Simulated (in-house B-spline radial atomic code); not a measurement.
# U⁵⁰⁺: excited configurations

Wanted: excitation energies of U⁵⁰⁺ as differences of total energies (ΔSCF).

Program: in-house B-spline radial atomic code version 1. Level of theory: Dirac-Hartree-Fock, average of configuration, Fermi nucleus, basis-set limit. These are calculated values, not measurements, unless marked.

## (1) The atom as given

* element: uranium (Z = 92)
* charge: +50
* electrons: 42
* configuration: [Kr] 4d6
* Hamiltonian: Dirac-Coulomb
* nucleus: Fermi, rms radius 5.857 fm

Outer shells as boxes (Hund's rule):

[Kr] 4d6
```
[Kr] core
4d [↑↓][↑ ][↑ ][↑ ][↑ ]
```

The boxes draw the filling by Hund's rule, which heavy ions in jj coupling don't follow; these runs average over all states of the configuration.

The run's settings:

```ini
Z = 92
electrons = 42.0
configuration = [Kr] 4d6
hamiltonian = dirac
method = hf
spin_polarised = False
nucleus = fermi
rms_radius = 5.8571
mass_number = 238
atomic_mass = 238.050786936
speed_of_light = 137.035999084
```

This reference run was done before. Its total energy is -26283.923589 hartree, and its levels are (the highest eight at most):

```
orbital  occupation  energy (eV)  <r> (bohr)
  3p3/2           4     -6787.78      0.1542
  3d3/2           4     -6227.57      0.1331
  3d5/2           6     -6043.04      0.1382
  4s1/2           2     -3635.51      0.2975
  4p1/2           2     -3467.45      0.2933
  4p3/2           4     -3176.34      0.3194
  4d3/2         2.4     -2927.92      0.3072
  4d5/2         3.6     -2869.67      0.3146
```

## (2) Configuration [Kr] 4d5 6f1

The settings differ from step 1 so:

```diff
@@ -2,3 +2,3 @@
 electrons = 42.0
-configuration = [Kr] 4d6
+configuration = [Kr] 4d5 6f1
 hamiltonian = dirac
```

Main fields of the result record, rounded:

```text
{
  "status": "converged",
  "iterations": 8,
  "energy [hartree]": {"total": -26216.9636945, "kinetic": 32428.0460727, "nuclear": -63637.1690094, "coulomb": 5349.93540713, "exact_exchange": -357.776164965},
  "breit [hartree]": {"gaunt": 40.87058, "retardation": -4.240296, "frequency_dependence": -1.009342},
  "qed [hartree]": {"self_energy": 33.88292, "uehling": -8.440086, "wichmann_kroll": 0.449631},
  "total_with_corrections [hartree]": -26155.4142324,
  "orbitals [hartree, bohr; first row names the columns]": [
    ["name", "occ", "eps", "<r>"],
    ["1s1/2", 2.0, -4373.7052, 0.013659],
    ["2s1/2", 2.0, -900.52163, 0.0565],
    ["2p1/2", 2.0, -870.84297, 0.045809],
    ["2p3/2", 4.0, -729.94419, 0.055973],
    ["3s1/2", 2.0, -298.14606, 0.14554],
    ["3p1/2", 2.0, -284.91884, 0.13672],
    ["3p3/2", 4.0, -251.28989, 0.15401],
    ["3d3/2", 4.0, -230.76145, 0.13296],
    ["3d5/2", 6.0, -223.96293, 0.13808],
    ["4s1/2", 2.0, -134.92859, 0.29671],
    ["4p1/2", 2.0, -128.73344, 0.29236],
    ["4p3/2", 4.0, -117.95602, 0.31829],
    ["4d3/2", 2.0, -108.96055, 0.30585],
    ["4d5/2", 3.0, -106.79959, 0.3131],
    ["6f5/2", 0.42857, -39.395806, 0.85321],
    ["6f7/2", 0.57143, -39.24092, 0.85729]
  ],
  "sum_r [bohr^k]": {"-1": 691.8573, "1": 7.854514, "2": 2.680007},
  "energy_minus_base [hartree]": 66.9598945,
  "energy_minus_base_with_corrections [hartree]": 66.8891393
}
```

Run time: 0.63 s. Hardware: 1 thread, shared host.

energy_minus_base is the energy less that of the reference run.

## (3) [Kr] 4d5 6d1

The settings differ from step 2 so:

```diff
@@ -2,3 +2,3 @@
 electrons = 42.0
-configuration = [Kr] 4d5 6f1
+configuration = [Kr] 4d5 6d1
 hamiltonian = dirac
```

Main fields:

```text
{
  "status": "converged",
  "iterations": 8,
  "energy [hartree]": {"total": -26219.7286491, "kinetic": 32431.4436038, "nuclear": -63643.350252, "coulomb": 5349.96318373, "exact_exchange": -357.785184663},
  "breit [hartree]": {"gaunt": 40.88606, "retardation": -4.242693, "frequency_dependence": -1.009446},
  "qed [hartree]": {"self_energy": 33.88333, "uehling": -8.440005, "wichmann_kroll": 0.4496267},
  "total_with_corrections [hartree]": -26158.1657269,
  "orbitals [hartree, bohr; first row names the columns]": [
    ["name", "occ", "eps", "<r>"],
    ["1s1/2", 2.0, -4373.6369, 0.013659],
    ["2s1/2", 2.0, -900.48564, 0.056501],
    ["2p1/2", 2.0, -870.79777, 0.04581],
    ["2p3/2", 4.0, -729.90878, 0.055976],
    ["3s1/2", 2.0, -298.16284, 0.14554],
    ["3p1/2", 2.0, -284.93195, 0.13672],
    ["3p3/2", 4.0, -251.30621, 0.15402],
    ["3d3/2", 4.0, -230.77255, 0.13296],
    ["3d5/2", 6.0, -223.97593, 0.13808],
    ["4s1/2", 2.0, -134.94247, 0.29669],
    ["4p1/2", 2.0, -128.74769, 0.29233],
    ["4p3/2", 4.0, -117.96722, 0.31827],
    ["4d3/2", 2.0, -108.97555, 0.30578],
    ["4d5/2", 3.0, -106.81414, 0.31302],
    ["6d3/2", 0.4, -42.368808, 0.84904],
    ["6d5/2", 0.6, -41.874034, 0.85974]
  ],
  "sum_r [bohr^k]": {"-1": 691.9245, "1": 7.85399, "2": 2.672431},
  "energy_minus_base [hartree]": 64.1949398,
  "energy_minus_base_with_corrections [hartree]": 64.1376448
}
```

Run time: 0.55 s. Hardware: 1 thread, shared host.

## (4) Run with [Ar] 3d10 4s2 4p5 4d6 7d1

The settings differ from step 3 so:

```diff
@@ -2,3 +2,3 @@
 electrons = 42.0
-configuration = [Kr] 4d5 6d1
+configuration = [Ar] 3d10 4s2 4p5 4d6 7d1
 hamiltonian = dirac
```

Main fields:

```text
{
  "status": "converged",
  "iterations": 8,
  "energy [hartree]": {"total": -26193.8524166, "kinetic": 32391.6516536, "nuclear": -63561.7938335, "coulomb": 5331.92163165, "exact_exchange": -355.631868277},
  "breit [hartree]": {"gaunt": 40.77227, "retardation": -4.227027, "frequency_dependence": -1.001439},
  "qed [hartree]": {"self_energy": 33.86105, "uehling": -8.437743, "wichmann_kroll": 0.4494691},
  "total_with_corrections [hartree]": -26132.3998132,
  "orbitals [hartree, bohr; first row names the columns]": [
    ["name", "occ", "eps", "<r>"],
    ["1s1/2", 2.0, -4374.3902, 0.013658],
    ["2s1/2", 2.0, -900.932, 0.056497],
    ["2p1/2", 2.0, -871.27659, 0.045809],
    ["2p3/2", 4.0, -730.34841, 0.055976],
    ["3s1/2", 2.0, -298.52922, 0.14555],
    ["3p1/2", 2.0, -285.28158, 0.13685],
    ["3p3/2", 4.0, -251.65763, 0.1542],
    ["3d3/2", 4.0, -231.16667, 0.13295],
    ["3d5/2", 6.0, -224.36976, 0.13807],
    ["4s1/2", 2.0, -135.11998, 0.29664],
    ["4p1/2", 1.6667, -129.1513, 0.29213],
    ["4p3/2", 3.3333, -118.37728, 0.31795],
    ["4d3/2", 2.4, -109.22579, 0.30575],
    ["4d5/2", 3.6, -107.06497, 0.31295],
    ["7d3/2", 0.4, -30.354618, 1.2053],
    ["7d5/2", 0.6, -30.055598, 1.2178]
  ],
  "sum_r [bohr^k]": {"-1": 691.038, "1": 8.210933, "2": 3.50043},
  "energy_minus_base [hartree]": 90.0711724,
  "energy_minus_base_with_corrections [hartree]": 89.9035585
}
```

It took 0.57 s on 1 thread, shared host.

## (5) [Kr] 4d5 8d1

The settings differ from step 4 so:

```diff
@@ -2,3 +2,3 @@
 electrons = 42.0
-configuration = [Ar] 3d10 4s2 4p5 4d6 7d1
+configuration = [Kr] 4d5 8d1
 hamiltonian = dirac
```

Main fields:

```text
{
  "status": "converged",
  "iterations": 8,
  "energy [hartree]": {"total": -26200.3650556, "kinetic": 32411.8039446, "nuclear": -63578.0762949, "coulomb": 5323.515971, "exact_exchange": -357.608676295},
  "breit [hartree]": {"gaunt": 40.87216, "retardation": -4.239922, "frequency_dependence": -1.009509},
  "qed [hartree]": {"self_energy": 33.88393, "uehling": -8.440202, "wichmann_kroll": 0.4496372},
  "total_with_corrections [hartree]": -26138.8129324,
  "orbitals [hartree, bohr; first row names the columns]": [
    ["name", "occ", "eps", "<r>"],
    ["1s1/2", 2.0, -4374.3506, 0.013659],
    ["2s1/2", 2.0, -901.18741, 0.0565],
    ["2p1/2", 2.0, -871.50362, 0.04581],
    ["2p3/2", 4.0, -730.60999, 0.055974],
    ["3s1/2", 2.0, -298.8132, 0.14553],
    ["3p1/2", 2.0, -285.58693, 0.13671],
    ["3p3/2", 4.0, -251.9518, 0.154],
    ["3d3/2", 4.0, -231.42888, 0.13294],
    ["3d5/2", 6.0, -224.62946, 0.13806],
    ["4s1/2", 2.0, -135.52385, 0.29658],
    ["4p1/2", 2.0, -129.3303, 0.29222],
    ["4p3/2", 4.0, -118.5395, 0.31811],
    ["4d3/2", 2.0, -109.55087, 0.30564],
    ["4d5/2", 3.0, -107.38655, 0.31287],
    ["8d3/2", 0.4, -22.824113, 1.6203],
    ["8d5/2", 0.6, -22.629255, 1.6347]
  ],
  "sum_r [bohr^k]": {"-1": 691.215, "1": 8.625331, "2": 4.819837},
  "energy_minus_base [hartree]": 83.5585334,
  "energy_minus_base_with_corrections [hartree]": 83.4904393
}
```

Run time: 0.56 s. Hardware: 1 thread, shared host.

## (6) Run with [Kr] 4d5 6g1

The settings differ from step 5 so:

```diff
@@ -2,3 +2,3 @@
 electrons = 42.0
-configuration = [Kr] 4d5 8d1
+configuration = [Kr] 4d5 6g1
 hamiltonian = dirac
```

Main fields:

```text
{
  "status": "converged",
  "iterations": 8,
  "energy [hartree]": {"total": -26214.9278974, "kinetic": 32426.00165, "nuclear": -63632.7582609, "coulomb": 5349.50770084, "exact_exchange": -357.678987296},
  "breit [hartree]": {"gaunt": 40.86212, "retardation": -4.238085, "frequency_dependence": -1.009422},
  "qed [hartree]": {"self_energy": 33.88354, "uehling": -8.440199, "wichmann_kroll": 0.449637},
  "total_with_corrections [hartree]": -26153.3842221,
  "orbitals [hartree, bohr; first row names the columns]": [
    ["name", "occ", "eps", "<r>"],
    ["1s1/2", 2.0, -4373.7558, 0.013659],
    ["2s1/2", 2.0, -900.57671, 0.056499],
    ["2p1/2", 2.0, -870.89747, 0.045809],
    ["2p3/2", 4.0, -729.99894, 0.055973],
    ["3s1/2", 2.0, -298.16228, 0.14552],
    ["3p1/2", 2.0, -284.93938, 0.1367],
    ["3p3/2", 4.0, -251.29936, 0.15399],
    ["3d3/2", 4.0, -230.78333, 0.13293],
    ["3d5/2", 6.0, -223.98214, 0.13805],
    ["4s1/2", 2.0, -134.88764, 0.29668],
    ["4p1/2", 2.0, -128.69415, 0.29232],
    ["4p3/2", 4.0, -117.91402, 0.31826],
    ["4d3/2", 2.0, -108.92222, 0.30581],
    ["4d5/2", 3.0, -106.76055, 0.31305],
    ["6g7/2", 0.44444, -37.304323, 0.82292],
    ["6g9/2", 0.55556, -37.244112, 0.82495]
  ],
  "sum_r [bohr^k]": {"-1": 691.8093, "1": 7.822106, "2": 2.617042},
  "energy_minus_base [hartree]": 68.9956916,
  "energy_minus_base_with_corrections [hartree]": 68.9191496
}
```

Run time: 0.68 s. Hardware: 1 thread, shared host.

Radial density 4πr²n(r) and radial functions P(r) = rR(r):

```
r (bohr)      4πr²n    4d5/2    6g9/2
 0.00134      33.27   0.0001   0.0000
 0.00201      53.79   0.0003   0.0000
 0.00300      81.29   0.0009   0.0000
 0.00450      112.7   0.0028   0.0000
 0.00674      137.2   0.0086   0.0000
  0.0101      141.5   0.0253   0.0000
  0.0151      128.2   0.0705   0.0000
  0.0226      131.7   0.1836   0.0001
  0.0339      167.9   0.4298   0.0007
  0.0508      168.4   0.8467   0.0043
  0.0761      138.5   1.2641   0.0215
   0.114      163.9   1.0893   0.0927
   0.171      100.5  -0.2542   0.3180
   0.256      64.47  -1.8431   0.7620
   0.383      39.39  -1.7230   0.9564
   0.574      2.683  -0.5119  -0.1413
   0.859      1.791  -0.0354  -1.3338
    1.29     0.3165  -0.0003  -0.5643
    1.93  0.0008964   0.0000  -0.0301
    2.89  7.772e-09   0.0000  -0.0001
```

On the record's full grid the radial density has clear maxima near r = 0.0083, 0.042, 0.11, 0.86 bohr.

## (7) All configurations in order

| net move | configuration | energy above the reference (eV) | with Breit, QED, recoil (eV) | largest <r> (bohr) |
| --- | --- | --- | --- | --- |
| 4d → 6d | [Kr] 4d5 6d1 | 1746.83 | 1745.27 | 0.860 |
| 4d → 6f | [Kr] 4d5 6f1 | 1822.07 | 1820.15 | 0.857 |
| 4d → 6g | [Kr] 4d5 6g1 | 1877.47 | 1875.39 | 0.825 |
| 4d → 8d | [Kr] 4d5 8d1 | 2273.74 | 2271.89 | 1.63 |
| 4p → 7d | [Ar] 3d10 4s2 4p5 4d6 7d1 | 2450.96 | 2446.40 | 1.22 |

Quantum defects of the promoted electron, δ = n − ζ/√(−2ε) with ζ = 51 and ε its orbital energy in hartree:

| promotion | δ |
| --- | --- |
| 4d → 6d | 0.440 |
| 4d → 6f | 0.248 |
| 4d → 6g | 0.093 |
| 4d → 8d | 0.432 |
| 4p → 7d | 0.435 |

What this shows: The lowest of them is 4d → 6d at 1746.83 eV and the highest 4p → 7d at 2450.96 eV. Of those tabulated, the defect is largest for 6d (0.44) and least for 6g (0.09). Two partly filled shells share a symmetry and can mix in the average, which may lower the energy, for: 4d → 6d; 4d → 8d; 4p → 7d. These are averages over configurations, without correlation, not spectroscopic levels.
